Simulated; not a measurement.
**CH₃Ge+ (singlet): correlated methods under varied settings**

Aim: run CH₃Ge+ (singlet) at one geometry under a spread of methods and options, and see what each costs and gives.

The runs use an electronic-structure code, Gaussian basis; the settings change from run to run.

16 further runs of the same task are left out: 4 that didn't finish, 12 set aside as unsound or not needed.

**1. What is computed**

The geometry is a PBE0/def2-TZVP stationary point (not a proven minimum) of the parent state, kept for this charge and spin. No spin-orbit coupling is included. The filled d shell of Ge may be among the frozen orbitals whatever the setting's name suggests; the logs give the count.

5 atoms, charge 1, spin multiplicity 1.

Atoms are counted from 1 here; the program's logs count them from 0.

Bond lengths: Ge1–C2 1.885 Å, Ge1–H3 1.585 Å, C2–H4 1.090 Å, C2–H5 1.087 Å. Angles: C2–Ge1–H3 99.2°, Ge1–C2–H4 120.5°, Ge1–C2–H5 123.1°, H4–C2–H5 113.6°.

**2. NEVPT4(SD)(8,5)/STO-3G**

in.yaml reads:

```yaml
crystal:
  periodic: [false, false, false]
  atoms:
    - {symbol: Ge, position_ang: [-0.010779, 0.032151, 0.310414]}
    - {symbol: C, position_ang: [0.050474, -0.062529, -1.571171]}
    - {symbol: H, position_ang: [0.350811, -1.472587, 0.652420]}
    - {symbol: H, position_ang: [-0.400886, -0.903724, -2.097076]}
    - {symbol: H, position_ang: [0.225451, 0.804390, -2.203997]}
basis:
  gaussian: {orbitals: STO-3G, point_charges: [{charge: -1.00, position_ang: [4.464, 0.367, -0.580]}]}
total_charge: 1
correlation: {method: fic_nevpt4_sd, electrons: valence, active_space: {window: {electrons: 8, orbitals: 5}}}
```

The run is started by

```sh
$ dft run in.yaml --threads 1 --pin off --events-out ev --progress --plain --max-ram 2393MiB
```

What it wrote:

```text
Functional definition: HF
  name "HF"
  cite "Fock, Z. Phys. 61, 126 (1930) doi:10.1007/BF01340294"
  parent pbe
  exchange = exact_x
  correlation = 0
283 factors; integrals over basis functions are off by at most 3.9e-5 eV
mean field evaluation 1: about -56885.7975 eV, gradient 2.7e1 eV
mean field evaluation 2: about -56885.8129 eV, gradient 2.7e1 eV
mean field evaluation 4: about -56889.7017 eV, gradient 5.4e0 eV
mean field evaluation 8: about -56890.0131 eV, gradient 9.3e-2 eV
mean field evaluation 16: about -56888.3283 eV, gradient 5.5e0 eV
mean field -56890.01236636 eV, -2090.6693930285 hartree, gradient 1.4e-6 eV, S^2 0.000000; 2 other end points of the search recorded, 0 dependent functions left out; unrestricted orbitals would lower it
reference -56890.01236636 eV, -2090.6693930285 hartree; 20, 20 occupied and 6, 6 virtual orbitals, 283 factors
state -56891.21834816 eV, -2090.7137120421 hartree
state -56891.21834816 eV, -2090.7137120421 hartree; corrected -56893.68030469 eV, -2090.8041872758 hartree
WARN: 1 active orbitals are nearly empty or full. The corrections depend on them more than the energy does, and are more stable in an active space without them
Total energy: -56893.68030469 eV, -2090.8041872758 hartree
```

Wall time 0.99 s (1 thread of Arm Neoverse N1, shared host).

From the report: 25 determinants; active occupations 2.00, 2.00, 2.00, 1.67, 0.34. The report marks this result as in doubt.

**3. MP2 on RHF/cc-pVDZ**

Edit in.yaml of step 2 so:

```diff
@@ -9,4 +9,6 @@
 basis:
-  gaussian: {orbitals: STO-3G, point_charges: [{charge: -1.00, position_ang: [4.464, 0.367, -0.580]}]}
+  gaussian: {orbitals: cc-pVDZ}
 total_charge: 1
-correlation: {method: fic_nevpt4_sd, electrons: valence, active_space: {window: {electrons: 8, orbitals: 5}}}
+magnetization: {spin_polarized: false}
+correlation: {method: mp2, electrons: valence}
+output: {forces: true}
```

The command is unchanged.

What it wrote, cut to the lines that bear on the results:

```text
Functional definition: HF
  name "HF"
  cite "Fock, Z. Phys. 61, 126 (1930) doi:10.1007/BF01340294"
  parent pbe
[...]
589 factors; integrals over basis functions are off by at most 1.1e-3 eV
[...]
mean field -57539.90167087 eV, -2114.5523844584 hartree, gradient 1.5e-6 eV, S^2 0.000000; 2 other end points of the search recorded, 0 dependent functions left out; unrestricted orbitals would lower it
10 core orbitals not correlated: weight in the atoms' cores, before any rotation towards them, 1.000 or more for the frozen orbitals, at most 0.000 for the correlated occupied ones
reference -57539.90167087 eV, -2114.5523844584 hartree; 10, 10 occupied and 36, 36 virtual orbitals, 589 factors
second order -5.69290661 eV of doubles, -0.00000000 eV of singles
[...]
Total energy: -57545.59457749 eV, -2114.7615949176 hartree
Atom 0 at    -0.010779     0.032151     0.310414 Å, force    -0.993427    -1.385792    -0.632771 eV/Å
Atom 1 at     0.050474    -0.062529    -1.571171 Å, force     1.043594     0.551365     0.637576 eV/Å
Atom 2 at     0.350811    -1.472587     0.652420 Å, force     0.712820     0.719564     0.419660 eV/Å
Atom 3 at    -0.400886    -0.903724    -2.097076 Å, force    -1.271140    -0.142950     0.044382 eV/Å
Atom 4 at     0.225451     0.804390    -2.203997 Å, force     0.508154     0.257813    -0.468847 eV/Å
Dipole moment:     0.113839    -0.019987    -0.266964 e Å
```

Run time: 2.4 s. Hardware: 1 thread of Arm Neoverse N1, shared host.

**4. BCCD on UHF/STO-3G**

Edit in.yaml of step 3 so:

```diff
@@ -9,6 +9,5 @@
 basis:
-  gaussian: {orbitals: cc-pVDZ}
+  gaussian: {orbitals: STO-3G}
 total_charge: 1
-magnetization: {spin_polarized: false}
-correlation: {method: mp2, electrons: valence}
-output: {forces: true}
+magnetization: {spin_polarized: true, initial_magnetization: 0}
+correlation: {method: bccd, electrons: outside_noble_gas}
```

Same command.

What it wrote, cut to the lines that bear on the results:

```text
Functional definition: HF
  name "HF"
  cite "Fock, Z. Phys. 61, 126 (1930) doi:10.1007/BF01340294"
  parent pbe
[...]
283 factors; integrals over basis functions are off by at most 3.9e-5 eV
[...]
mean field -56887.86408154 eV, -2090.5904450172 hartree, gradient 2.3e-6 eV, S^2 0.928879; 10 other end points of the search recorded, 0 dependent functions left out
determinant -56887.86408154 eV, -2090.5904450172 hartree, with singles and doubles -56890.46640446 eV, -2090.6860786206 hartree
determinant -56886.26254818 eV, -2090.5315897519 hartree, with singles and doubles -56889.60644040 eV, -2090.6544755246 hartree
determinant -56885.04750429 eV, -2090.4869377128 hartree, with singles and doubles -56888.21083873 eV, -2090.6031881090 hartree
15 core orbitals not correlated, not the lowest: weight in the atoms' cores, before any rotation towards them, 0.906 or more for the frozen orbitals, at most 0.081 for the correlated occupied ones
reference -56887.86408154 eV, -2090.5904450172 hartree; 5, 5 occupied and 6, 6 virtual orbitals, 283 factors
second order -1.75855134 eV of doubles, -0.00000000 eV of singles
cycle   1  -2.60484777 eV  change   -2.5e-3 eV  update   1.7e-2
[...]
cycle  18  -2.60757048 eV  change    2.8e-6 eV  update   3.7e-6
WARN: the results are in doubt because among natural orbitals full CI differs from the method by -0.120 eV
Total energy: -56890.47165202 eV, -2090.6862714649 hartree
In doubt: among natural orbitals full CI differs from the method by -0.120 eV
```

Wall time 2.1 s (1 thread of Arm Neoverse N1, shared host).

From the report: ⟨S²⟩ of the determinant 0.929 (pure singlet: 0.00); correlation -2.6076 eV; largest double amplitude 0.15. The determinant is far from a pure spin state, so its energy mixes those of several spin states (harmless only where they are near-degenerate, as at dissociation). Mind the lines of doubt at the end of the log.

**5. CCSD/def2-mTZVP**

Edit in.yaml of step 4 so:

```diff
@@ -9,5 +9,7 @@
 basis:
-  gaussian: {orbitals: STO-3G}
+  gaussian: {orbitals: def2-mTZVP}
 total_charge: 1
 magnetization: {spin_polarized: true, initial_magnetization: 0}
-correlation: {method: bccd, electrons: outside_noble_gas}
+hamiltonian: {xc: {name: PBE0}}
+correlation: {method: ccsd, electrons: outside_noble_gas, diis_vectors: 1}
+scf: {lower_state_search: full}
```

Same command.

What it wrote, cut to the lines that bear on the results:

```text
Functional definition: PBE0
  name "PBE0"
  cite "Adamo & Barone, J. Chem. Phys. 110, 6158 (1999) doi:10.1063/1.478522"
  cite "Perdew, Burke & Ernzerhof, Phys. Rev. Lett. 77, 3865 (1996) doi:10.1103/PhysRevLett.77.3865"
  parent pbe
[...]
622 factors; integrals over basis functions are off by at most 1.0e-3 eV
[...]
mean field -57584.36306936 eV, -2116.1863107158 hartree, gradient 1.6e-6 eV, S^2 0.690051; 5 other end points of the search recorded, 0 dependent functions left out
15 core orbitals not correlated: weight in the atoms' cores, before any rotation towards them, 0.999 or more for the frozen orbitals, at most 0.001 for the correlated occupied ones
reference -57541.02630932 eV, -2114.5937141592 hartree; 5, 5 occupied and 44, 44 virtual orbitals, 622 factors
second order -4.90610691 eV of doubles, -0.25155466 eV of singles
cycle   1  -5.47866376 eV  change   -3.2e-1 eV  update   6.8e-2
[...]
cycle  51  -5.75729060 eV  change    1.1e-6 eV  update   4.3e-6
WARN: the results are in doubt because among natural orbitals full CI differs from the method by -0.108 eV
Total energy: -57546.78359992 eV, -2114.8052906862 hartree
In doubt: among natural orbitals full CI differs from the method by -0.108 eV
```

Run time: 19 s. Hardware: 1 thread of Arm Neoverse N1, shared host.

From the report: ⟨S²⟩ of the determinant 0.690 (pure singlet: 0.00); correlation -5.7573 eV; T1 0.022; largest double amplitude 0.09. The determinant is far from a pure spin state, so its energy mixes those of several spin states (harmless only where they are near-degenerate, as at dissociation). The orbitals are Kohn-Sham ones, so correlation energy and T1 don't compare with those on Hartree-Fock orbitals. The program marks this result as in doubt; its last lines say why.

**6. BCCD/cc-pVDZ**

in.yaml reads:

```yaml
crystal:
  periodic: [false, false, false]
  atoms:
    - {symbol: Ge, position_ang: [-0.010779, 0.032151, 0.310414]}
    - {symbol: C, position_ang: [0.050474, -0.062529, -1.571171]}
    - {symbol: H, position_ang: [0.350811, -1.472587, 0.652420]}
    - {symbol: H, position_ang: [-0.400886, -0.903724, -2.097076]}
    - {symbol: H, position_ang: [0.225451, 0.804390, -2.203997]}
basis:
  gaussian: {orbitals: cc-pVDZ}
total_charge: 1
magnetization: {spin_polarized: false}
hamiltonian: {xc: {name: PBE}}
correlation: {method: bccd, electrons: valence, diis_vectors: 2}
output: {forces: true}
```

Same command.

What it wrote, cut to the lines that bear on the results:

```text
Functional definition: PBE
  name "PBE"
  cite "Perdew, Burke & Ernzerhof, Phys. Rev. Lett. 77, 3865 (1996) doi:10.1103/PhysRevLett.77.3865"
  parent pbe
[...]
589 factors; integrals over basis functions are off by at most 1.1e-3 eV
[...]
mean field -57581.70347228 eV, -2116.0885723259 hartree, gradient 2.1e-6 eV, S^2 0.000000; 1 other end points of the search recorded, 0 dependent functions left out; unrestricted orbitals would lower it
[...]
unrestricted determinant -57540.72195497 eV, -2114.5825293431 hartree, S^2 0.9058
10 core orbitals not correlated: weight in the atoms' cores, before any rotation towards them, 1.000 or more for the frozen orbitals, at most 0.000 for the correlated occupied ones
reference -57538.89207115 eV, -2114.5152823530 hartree; 10, 10 occupied and 36, 36 virtual orbitals, 589 factors
second order -6.79787104 eV of doubles, -0.69087391 eV of singles
cycle   1  -7.24582814 eV  change    2.1e-1 eV  update   1.6e-1
[...]
cycle  23  -7.82051127 eV  change   -5.1e-6 eV  update   6.7e-6
WARN: the results are in doubt because among natural orbitals full CI differs from the method by -0.103 eV
[...]
Total energy: -57546.71258242 eV, -2114.8026808412 hartree
Atom 0 at    -0.010779     0.032151     0.310414 Å, force    -0.818290    -1.084134    -0.079259 eV/Å
Atom 1 at     0.050474    -0.062529    -1.571171 Å, force     0.833893     0.503575     0.173345 eV/Å
Atom 2 at     0.350811    -1.472587     0.652420 Å, force     0.596551     0.512555     0.410019 eV/Å
Atom 3 at    -0.400886    -0.903724    -2.097076 Å, force    -1.070512    -0.234656    -0.031834 eV/Å
Atom 4 at     0.225451     0.804390    -2.203997 Å, force     0.458359     0.302660    -0.472272 eV/Å
Dipole moment:     0.089096    -0.027962    -0.284005 e Å
In doubt: among natural orbitals full CI differs from the method by -0.103 eV
```

It took 11 s on 1 thread of Arm Neoverse N1, shared host.

From the report: correlation -7.8205 eV; largest double amplitude 0.20. Mind the lines of doubt at the end of the log.

**7. HF/cc-pVDZ**

Edit in.yaml of step 6 so:

```diff
@@ -12,4 +12,3 @@
 magnetization: {spin_polarized: false}
-hamiltonian: {xc: {name: PBE}}
-correlation: {method: bccd, electrons: valence, diis_vectors: 2}
-output: {forces: true}
+hamiltonian: {xc: hf}
+output: {orbitals: {seedname: orbitals}}
```

Same command.

What it wrote:

```text
Functional definition: HF
  name "HF"
  cite "Fock, Z. Phys. 61, 126 (1930) doi:10.1007/BF01340294"
  parent pbe
  exchange = exact_x
  correlation = 0
589 factors; integrals over basis functions are off by at most 1.1e-3 eV
mean field evaluation 1: about -57529.2393 eV, gradient 5.1e1 eV
mean field evaluation 2: about -57529.2409 eV, gradient 5.1e1 eV
mean field evaluation 4: about -57539.2542 eV, gradient 6.8e0 eV
mean field evaluation 8: about -57539.8983 eV, gradient 3.4e-1 eV
mean field evaluation 16: about -57538.6699 eV, gradient 3.4e0 eV
mean field evaluation 32: about -57539.8971 eV, gradient 3.4e-1 eV
mean field -57539.90167087 eV, -2114.5523844584 hartree, gradient 2.3e-5 eV, S^2 0.000000; 0 other end points of the search recorded, 0 dependent functions left out
reference -57539.90167087 eV, -2114.5523844584 hartree; 20, 20 occupied and 36, 36 virtual orbitals, 589 factors
Total energy: -57539.90167087 eV, -2114.5523844584 hartree
```

Run time: 1.1 s. Hardware: 1 thread of Arm Neoverse N1, shared host.

**8. CCSD on RHF/cc-pVDZ**

Edit in.yaml of step 7 so:

```diff
@@ -12,3 +12,4 @@
 magnetization: {spin_polarized: false}
-hamiltonian: {xc: hf}
-output: {orbitals: {seedname: orbitals}}
+correlation: {method: ccsd, electrons: valence}
+accuracy: high
+scf: {lower_state_search: off}
```

Launched as before.

What it wrote, cut to the lines that bear on the results:

```text
Functional definition: HF
  name "HF"
  cite "Fock, Z. Phys. 61, 126 (1930) doi:10.1007/BF01340294"
  parent pbe
[...]
1222 factors; integrals over basis functions are off by at most 4.4e-9 eV
[...]
mean field -57539.90177650 eV, -2114.5523883402 hartree, gradient 4.4e-8 eV, S^2 0.000000; 0 other end points of the search recorded, 0 dependent functions left out
10 core orbitals not correlated: weight in the atoms' cores, before any rotation towards them, 1.000 or more for the frozen orbitals, at most 0.000 for the correlated occupied ones
reference -57539.90177650 eV, -2114.5523883402 hartree; 10, 10 occupied and 36, 36 virtual orbitals, 1222 factors
second order -5.69293815 eV of doubles, -0.00000000 eV of singles
cycle   1  -6.31547033 eV  change   -6.2e-1 eV  update   1.3e-1
[...]
cycle  29  -6.90061797 eV  change  -1.4e-10 eV  update   1.6e-9
Total energy: -57546.80239447 eV, -2114.8059813732 hartree
Checks for a lower state left out: stability, starts, cluster_reference, orbital_swaps, neighbouring_geometries, increment
```

Run time: 5.5 s. Hardware: 1 thread of Arm Neoverse N1, shared host.

From the report: correlation -6.9006 eV; T1 0.056; largest double amplitude 0.21.

**9. BCCD/cc-pVDZ**

Edit in.yaml of step 8 so:

```diff
@@ -11,5 +11,4 @@
 total_charge: 1
-magnetization: {spin_polarized: false}
-correlation: {method: ccsd, electrons: valence}
-accuracy: high
-scf: {lower_state_search: off}
+magnetization: {spin_polarized: true, initial_magnetization: 0}
+hamiltonian: {xc: {name: r2SCAN}}
+correlation: {method: bccd, electrons: outside_noble_gas}
```

Same command.

What it wrote, cut to the lines that bear on the results:

```text
Functional definition: r2SCAN
  name "r2SCAN"
  cite "Furness, Kaplan, Ning, Perdew & Sun, J. Phys. Chem. Lett. 11, 8208 (2020) doi:10.1021/acs.jpclett.0c02405"
  cite "Furness, Kaplan, Ning, Perdew & Sun, J. Phys. Chem. Lett. 11, 9248 (2020) doi:10.1021/acs.jpclett.0c03077"
  parent r2scan
[...]
589 factors; integrals over basis functions are off by at most 1.1e-3 eV
[...]
mean field -57590.89410959 eV, -2116.4263220173 hartree, gradient 2.9e-6 eV, S^2 0.718504; 3 other end points of the search recorded, 0 dependent functions left out
15 core orbitals not correlated: weight in the atoms' cores, before any rotation towards them, 0.999 or more for the frozen orbitals, at most 0.000 for the correlated occupied ones
reference -57540.06479524 eV, -2114.5583791683 hartree; 5, 5 occupied and 36, 36 virtual orbitals, 589 factors
second order -5.10547336 eV of doubles, -0.27847010 eV of singles
cycle   1  -5.83531586 eV  change   -4.5e-1 eV  update   6.5e-2
[...]
cycle  18  -6.09210112 eV  change   -6.9e-7 eV  update   8.9e-6
WARN: the results are in doubt because among natural orbitals full CI differs from the method by -0.123 eV
Total energy: -57546.15689636 eV, -2114.7822597552 hartree
In doubt: among natural orbitals full CI differs from the method by -0.123 eV
```

Run time: 23 s. Hardware: 1 thread of Arm Neoverse N1, shared host.

From the report: ⟨S²⟩ of the determinant 0.719 (pure singlet: 0.00); correlation -6.0921 eV; largest double amplitude 0.08. The determinant is far from a pure spin state, so its energy mixes those of several spin states (harmless only where they are near-degenerate, as at dissociation). The program marks this result as in doubt; its last lines say why.

**10. CCSD on RHF/cc-pVDZ**

Edit in.yaml of step 9 so:

```diff
@@ -11,4 +11,4 @@
 total_charge: 1
-magnetization: {spin_polarized: true, initial_magnetization: 0}
-hamiltonian: {xc: {name: r2SCAN}}
-correlation: {method: bccd, electrons: outside_noble_gas}
+magnetization: {spin_polarized: false}
+correlation: {method: ccsd, electrons: outside_noble_gas}
+scf: {lower_state_search: off}
```

The command is unchanged.

What it wrote, cut to the lines that bear on the results:

```text
Functional definition: HF
  name "HF"
  cite "Fock, Z. Phys. 61, 126 (1930) doi:10.1007/BF01340294"
  parent pbe
[...]
589 factors; integrals over basis functions are off by at most 1.1e-3 eV
[...]
mean field -57539.90167087 eV, -2114.5523844584 hartree, gradient 1.5e-6 eV, S^2 0.000000; 0 other end points of the search recorded, 0 dependent functions left out
15 core orbitals not correlated: weight in the atoms' cores, before any rotation towards them, 0.999 or more for the frozen orbitals, at most 0.001 for the correlated occupied ones
reference -57539.90167087 eV, -2114.5523844584 hartree; 5, 5 occupied and 36, 36 virtual orbitals, 589 factors
second order -5.19099179 eV of doubles, -0.00000000 eV of singles
cycle   1  -5.84488737 eV  change   -6.5e-1 eV  update   1.3e-1
[...]
cycle  15  -6.41860297 eV  change    9.2e-7 eV  update   2.4e-6
Total energy: -57546.32027384 eV, -2114.7882637668 hartree
Checks for a lower state left out: stability, starts, cluster_reference, orbital_swaps, neighbouring_geometries, increment
```

Run time: 1.2 s. Hardware: 1 thread of Arm Neoverse N1, shared host.

From the report: correlation -6.4186 eV; T1 0.079; largest double amplitude 0.21.

**11. The runs in one table**

Where basis and cores are those of an earlier RCCSDT(Q)/cc-pVDZ run (-57546.7254 eV), and the state is the same kind, the miss against it is given. † marks a result that the program doubts.

```csv
level,correlated,functions,energy (eV),from RCCSDT(Q) (meV),time
"NEVPT4(SD)(8,5)/STO-3G (beside a point charge) †",valence,26,-56893.6803,,0.99 s
MP2 on RHF/cc-pVDZ,valence,56,-57545.5946,,2.4 s
BCCD on UHF/STO-3G †,outside noble gas,26,-56890.4717,,2.1 s
CCSD/def2-mTZVP (on PBE0 orbitals) †,outside noble gas,64,-57546.7836,,19 s
BCCD/cc-pVDZ (on PBE orbitals) †,valence,56,-57546.7126,,11 s
HF/cc-pVDZ,,56,-57539.9017,6823.8,1.1 s
CCSD on RHF/cc-pVDZ,valence,56,-57546.8024,,5.5 s
BCCD/cc-pVDZ (on r2SCAN orbitals) †,outside noble gas,56,-57546.1569,568.5,23 s
CCSD on RHF/cc-pVDZ,outside noble gas,56,-57546.3203,405.2,1.2 s
```

**12. Results**

```
quantity                                                     value
    runs                                                         9
quickest  NEVPT4(SD)(8,5)/STO-3G (beside a point charge) †, 0.99 s
 slowest                 BCCD/cc-pVDZ (on r2SCAN orbitals) †, 23 s
```

In words: Total energies in different bases, with other cores or another treatment of relativity can't be set against each other. BCCD/cc-pVDZ (on r2SCAN orbitals) † took 23 times as long as NEVPT4(SD)(8,5)/STO-3G (beside a point charge) †; the jobs differ in more than the method. Among the correlated runs with a miss given, it spans +405 to +569 meV. Hartree-Fock, CASSCF and CASCI lack dynamic correlation by design. Cores frozen from Kohn-Sham orbitals shift the total energy.
